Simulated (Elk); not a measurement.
# AlSn (P-6m2) in Elk: further runs

One crystal, AlSn, is run at these levels: PBEsol; tasks: equation of state.

Program: Elk 11.2.3 (patched build). These are calculated values, not measurements. Logs are shortened: lines on timing, memory, paths and dates and some standing lists are left out, and cuts for length are marked.

## Step 1: Starting point

The structure is hexagonal, space group P-6m2 (No. 187). Conventional cell: a = 4.198 Å, b = 4.198 Å, c = 3.307 Å, α = 90.00°, β = 90.00°, γ = 120.00°. Sn (site symmetry -6m2) is surrounded by 6 Al at 2.93 Å and 2 Sn at 3.31 Å. Al (site symmetry -6m2) is surrounded by 6 Sn at 2.93 Å and 2 Al at 3.31 Å.

The cell comes from a database or a generator and needn't be the stable form of this composition.

## Step 2: Equation of state, PBEsol, 23.72 Å³/atom (volume scaled by 0.94)

Input file elk.in:

```
tasks
  0

xctype
  22

rgkmax
  10.0

gmaxvr
  20.0

lmaxapw
  10

lmaxo
  10

nrmtscf
  1.5

nxlo
  2

lorbcnd
  .true.

nempty
  8

epspot
  1e-06

epsengy
  1e-05

maxscl
  120

stype
  3

swidth
  0.001837466

tforce
  .true.

sppath
  './'

avec
  7.77132094763 0.00000000000 0.00000000000
  -3.88566047372 6.73016136149 0.00000000000
  0.00000000000 0.00000000000 6.12146804144

atoms
  2
  'Sn.in'
  1
  0.3333333333 0.6666666667 0.5000000000   0.000 0.000 0.000
  'Al.in'
  1
  0.0000000000 0.0000000000 0.0000000000   0.000 0.000 0.000

ngridk
  7 7 8
```

Input file Sn.in:

```
 'Sn'                                       : spsymb
 'tin'                                      : spname
  -50.0000                                  : spzn
   216395.0922                              : spmass
  0.282843E-06    2.6000    49.2770    600    : rminsp, rmt, rmaxsp, nrmt
  17                                        : nstsp
   1   0   1   2.00000  T                   : nsp, lsp, ksp, occsp, spcore
   2   0   1   2.00000  T
   2   1   1   2.00000  T
   2   1   2   4.00000  T
   3   0   1   2.00000  T
   3   1   1   2.00000  T
   3   1   2   4.00000  T
   3   2   2   4.00000  T
   3   2   3   6.00000  T
   4   0   1   2.00000  T
   4   1   1   2.00000  F
   4   1   2   4.00000  F
   4   2   2   4.00000  F
   4   2   3   6.00000  F
   5   0   1   2.00000  F
   5   1   1   1.00000  F
   5   1   2   1.00000  F
   1                                        : apword
    0.1500   0  F                           : apwe0, apwdm, apwve
   0                                        : nlx
   5                                        : nlorb
   0   2                                    : lorbl, lorbord
    0.1500   0  F                           : lorbe0, lorbdm, lorbve
    0.1500   1  F
   1   2                                    : lorbl, lorbord
    0.1500   0  F                           : lorbe0, lorbdm, lorbve
    0.1500   1  F
   2   2                                    : lorbl, lorbord
    0.1500   0  F                           : lorbe0, lorbdm, lorbve
    0.1500   1  F
   1   2                                    : lorbl, lorbord
    0.1500   0  F                           : lorbe0, lorbdm, lorbve
   -3.1993   0  T
   2   2                                    : lorbl, lorbord
    0.1500   0  F                           : lorbe0, lorbdm, lorbve
   -0.9327   0  T
```

Input file Al.in:

```
 'Al'                                       : spsymb
 'aluminium'                                : spname
  -13.0000                                  : spzn
   49184.33496                              : spmass
  0.554700E-06    2.2000    55.3437    400    : rminsp, rmt, rmaxsp, nrmt
   6                                        : nstsp
   1   0   1   2.00000  T                   : nsp, lsp, ksp, occsp, spcore
   2   0   1   2.00000  T
   2   1   1   2.00000  F
   2   1   2   4.00000  F
   3   0   1   2.00000  F
   3   1   1   1.00000  F
   1                                        : apword
    0.1500   0  F                           : apwe0, apwdm, apwve
   0                                        : nlx
  4    : nlorb
   0   2                                    : lorbl, lorbord
    0.1500   0  F                           : lorbe0, lorbdm, lorbve
    0.1500   1  F
   1   2                                    : lorbl, lorbord
    0.1500   0  F                           : lorbe0, lorbdm, lorbve
    0.1500   1  F
   1   2                                    : lorbl, lorbord
    0.1500   0  F                           : lorbe0, lorbdm, lorbve
   -2.5562   0  T
   2   2
    0.3000   0  F
    0.3000   1  F
```

Potentials or basis: APW+lo converged.

Started as:

```
OMP_NUM_THREADS=2 elk
```

INFO.OUT:

```text
┌─────────────────────────┐
│ Elk code version 11.2.3 │
└─────────────────────────┘

All units are atomic (Hartree, Bohr, etc.)

┌─────────────────────────────────────────────────┐
│ Ground-state run starting from atomic densities │
└─────────────────────────────────────────────────┘

Lattice vectors :
   7.771320948       0.000000000       0.000000000
  -3.885660474       6.730161361       0.000000000
   0.000000000       0.000000000       6.121468041

Reciprocal lattice vectors :
  0.8085093061      0.4667930655      -0.000000000
   0.000000000      0.9335861311       0.000000000
   0.000000000      -0.000000000       1.026418053

Unit cell volume      :    320.1665150
Brillouin zone volume :   0.7747537667

Muffin-tin inner radius fraction :   0.1000000000E-01

Nuclei treated as point charges

Species : 1 (Sn)
 parameters loaded from : Sn.in
 name : tin
 nuclear charge    :   -50.00000000
 electronic charge :    50.00000000
 atomic mass :    216395.0922
 muffin-tin radius :    2.600000000
 number of radial points in muffin-tin :    897
 inner part over the whole radius :   0.9999503718E-02
 number on inner part of muffin-tin    :    646
 approximate nuclear radius :   0.8828114845E-04
 number of mesh points to nuclear radius :    336
 atomic positions (lattice), magnetic fields (Cartesian) :
  1 :   0.00000000  0.00000000  0.00000000    0.00000000  0.00000000  0.00000000

Species : 2 (Al)
 parameters loaded from : Al.in
 name : aluminium
 nuclear charge    :   -13.00000000
 electronic charge :    13.00000000
 atomic mass :    49184.33496
 muffin-tin radius :    2.200000000
 number of radial points in muffin-tin :    597
 inner part over the whole radius :   0.9988253821E-02
 number on inner part of muffin-tin    :    421
 approximate nuclear radius :   0.5839653600E-04
 number of mesh points to nuclear radius :    194
 atomic positions (lattice), magnetic fields (Cartesian) :
  1 :   0.66666667  0.33333333  0.50000000    0.00000000  0.00000000  0.00000000

Total number of atoms per unit cell :    2
Total muffin-tin volume :    118.2244147
 ratio of muffin-tin to unit cell volume :   0.3692591487

Spin treatment :
 spin-unpolarised

Number of Bravais lattice symmetries :   24
Number of crystal symmetries         :   12
Crystal has no inversion symmetry
Complex Hermitian eigensolver will be used

k-point grid :      7     7     8
k-point offset :    0.000000000       0.000000000       0.000000000
k-point set is reduced with full crystal symmetry group
Total number of k-points :       60

Muffin-tin radius times maximum |G+k| :    10.00000000
 using average radius
Maximum |G+k| for APW functions       :    4.166666667
Maximum (1/2)|G+k|²                   :    8.680555556
Maximum |G| for potential and density :    20.00000000
Constant for pseudocharge density :   13
 order of it for each species :   20  20
 order of it for pair densities of each species (exact exchange by exxq0 0: 24) :   20  16
Radial integration step length :    1

G-vector grid sizes :     50    50    40
Number of G-vectors :    43377

Maximum angular momentum used for
 APW functions            :   10
 outer part of muffin-tin :   10
 inner part of muffin-tin :    2

Total nuclear charge    :   -63.00000000
Total core charge       :    34.00000000
Total valence charge    :    29.00000000
Total excess charge     :    0.000000000
Total electronic charge :    63.00000000

Effective Wigner radius, rₛ :    1.066552529

Number of empty states         :     16
Total number of valence states :     31
Total number of core states    :     34

Conduction state local-orbitals added automatically
Third-order local-orbitals added for an l without core states : F
Total number of local-orbitals :    303

Exchange-correlation functional :     22     0     0
 PBEsol, Phys. Rev. Lett. 100, 136406 (2008)
 gradient requirement :    1
 generalised gradient approximation (GGA)

Smearing type :    3
[... 16 lines left out ...]

Energies :
 Fermi                       :     0.13414830138315
 sum of occupied eigenvalues :     -3863.4981508961
 electron kinetic            :      6742.8753038895
 core electron kinetic       :      6444.5019173254
 Coulomb                     :     -12981.271386134
 Coulomb potential           :     -10366.886013277
 nuclear-nuclear             :     -618.67652979681
 electron-nuclear            :     -14369.215742657
 Madelung                    :     -7797.8283794955
 xc potential                :     -239.48744150886
 exchange                    :     -177.01740814738
 correlation                 :     -3.6322839773546
 electron entropic           :    -0.17180099298626E-03
 total energy                :     -6419.0459461700

Density of states at Fermi energy :    13.86918102
 (states/Hartree/unit cell)

Estimated indirect band gap :   0.5946734644E-02
 from k-point 13 to k-point 58
Estimated direct band gap   :   0.1605672725E-01
 at k-point 13

Charges :
 core                        :    34.00000000
 valence                     :    29.00000000
 interstitial                :    3.624512978
 muffin-tins (core leakage)
  species : 1 (Sn)
   atom 1                    :    48.21425281     (  0.6881830902E-04)
  species : 2 (Al)
   atom 1                    :    11.16123421     (  0.4913562100E-03)
 total in muffin-tins        :    59.37548702
 total calculated charge     :    62.99943850
 total charge                :    63.00000000
 error                       :   0.5614982794E-03

┌─────────────────┐
│ Loop number : 2 │
└─────────────────┘

Energies :
 Fermi                       :     0.13495689795472
 sum of occupied eigenvalues :     -3863.4758265455
 electron kinetic            :      6741.7443630723
 core electron kinetic       :      6443.8893634165
 Coulomb                     :     -12981.297888961
 Coulomb potential           :     -10366.873952850
 nuclear-nuclear             :     -618.67652979681
 electron-nuclear            :     -14369.279459027
 Madelung                    :     -7797.8609125363
 xc potential                :     -238.34623676796
 exchange                    :     -177.01876135994
 correlation                 :     -3.6323039809071
 electron entropic           :    -0.17194774794766E-03
 total energy                :     -6420.2047631775

Density of states at Fermi energy :    13.88603915
 (states/Hartree/unit cell)

Estimated indirect band gap :   0.5914421126E-02
 from k-point 13 to k-point 58
Estimated direct band gap   :   0.1603853485E-01
 at k-point 13

Charges :
 core                        :    34.00000000
 valence                     :    29.00000000
 interstitial                :    3.624210672
 muffin-tins (core leakage)
  species : 1 (Sn)
   atom 1                    :    48.21477941     (  0.6877861978E-04)
  species : 2 (Al)
   atom 1                    :    11.16100992     (  0.4911906517E-03)
 total in muffin-tins        :    59.37578933
 total calculated charge     :    62.99943871
 total charge                :    63.00000000
 error                       :   0.5612893297E-03

RMS change in Kohn-Sham potential (target) :   0.3081248243     (  0.1000000000E-05)
Absolute change in total energy (target)   :    1.158817008     (  0.1000000000E-04)

[... 13 loops left out; their totals and residuals stand in TOTENERGY.OUT and RMSDVS.OUT ...]

┌──────────────────┐
│ Loop number : 16 │
└──────────────────┘

Energies :
 Fermi                       :     0.22890153734764
 sum of occupied eigenvalues :     -3859.0855831707
 electron kinetic            :      6744.4493608301
 core electron kinetic       :      6444.6711873183
 Coulomb                     :     -12982.416611768
 Coulomb potential           :     -10366.132045797
 nuclear-nuclear             :     -618.67652979681
 electron-nuclear            :     -14372.114715948
 Madelung                    :     -7799.3505888699
 xc potential                :     -237.40289820389
 exchange                    :     -177.08244932931
 correlation                 :     -3.6333724162499
 electron entropic           :    -0.20089071948500E-03
 total energy                :     -6418.6832735745

Density of states at Fermi energy :    16.90890917
 (states/Hartree/unit cell)

Estimated indirect band gap :   0.3374914692E-02
 from k-point 13 to k-point 58
Estimated direct band gap   :   0.1393367849E-01
 at k-point 13

Charges :
 core                        :    34.00000000
 valence                     :    29.00000000
 interstitial                :    3.609399226
 muffin-tins (core leakage)
  species : 1 (Sn)
   atom 1                    :    48.23665111     (  0.6644492547E-04)
  species : 2 (Al)
   atom 1                    :    11.15394967     (  0.4738879487E-03)
 total in muffin-tins        :    59.39060077
 total calculated charge     :    62.99945872
 total charge                :    63.00000000
 error                       :   0.5412823461E-03

RMS change in Kohn-Sham potential (target) :   0.4847623888E-08 (  0.1000000000E-05)
Absolute change in total energy (target)   :   0.2712984497E-05 (  0.1000000000E-04)

Convergence targets achieved

┌──────────────────┐
│ Loop number : 17 │
└──────────────────┘

Energies :
 Fermi                       :     0.22890153816392
 sum of occupied eigenvalues :     -3859.0855831281
 electron kinetic            :      6744.4493608748
 core electron kinetic       :      6444.6711873439
 Coulomb                     :     -12982.416611785
 Coulomb potential           :     -10366.132045808
 nuclear-nuclear             :     -618.67652979681
 electron-nuclear            :     -14372.114715967
 Madelung                    :     -7799.3505888810
 xc potential                :     -237.40289819510
 exchange                    :     -177.08244932942
 correlation                 :     -3.6333724162615
 electron entropic           :    -0.20089071669491E-03
 total energy                :     -6418.6832735465

Density of states at Fermi energy :    16.90890888
 (states/Hartree/unit cell)

Estimated indirect band gap :   0.3374914716E-02
 from k-point 13 to k-point 58
Estimated direct band gap   :   0.1393367842E-01
 at k-point 13

Charges :
 core                        :    34.00000000
 valence                     :    29.00000000
 interstitial                :    3.609399226
 muffin-tins (core leakage)
  species : 1 (Sn)
   atom 1                    :    48.23665111     (  0.6644492602E-04)
  species : 2 (Al)
   atom 1                    :    11.15394967     (  0.4738879474E-03)
 total in muffin-tins        :    59.39060077
 total calculated charge     :    62.99945872
 total charge                :    63.00000000
 error                       :   0.5412823453E-03

┌──────────────────────────────┐
│ Self-consistent loop stopped │
└──────────────────────────────┘

Warning : core states of species 2 leak from the muffin-tin :   0.4738879474E-03

Wrote STATE.OUT

Warning : forces can be off the total's slope at a low rgkmax or by a GGA

Forces :
 species :    1 (Sn)
  atom :    1
   Hellmann-Feynman          :     0.00000000    0.00000000    0.00000000
   IBS                       :    -0.00000000   -0.00000000    0.00000000
   total force               :     0.00000000    0.00000000    0.00000000
   total magnitude           :     0.00000000
 species :    2 (Al)
  atom :    1
   Hellmann-Feynman          :     0.00000000    0.00000000    0.00000000
   IBS                       :    -0.00000000   -0.00000000    0.00000000
   total force               :    -0.00000000   -0.00000000    0.00000000
   total magnitude           :     0.00000000
```

Run time: 3.2 min. Hardware: 2 threads of Arm Neoverse V2, shared host; peak memory 0.27 GiB.

Results:

* Free energy: -174661.2697 eV
* Band gap on the k mesh: none (metal or under the smearing width)
* Density of states at the Fermi level: 0.62 states/eV per cell

Caveat: some core charge leaks from the spheres.

[end of part 1 of 2]
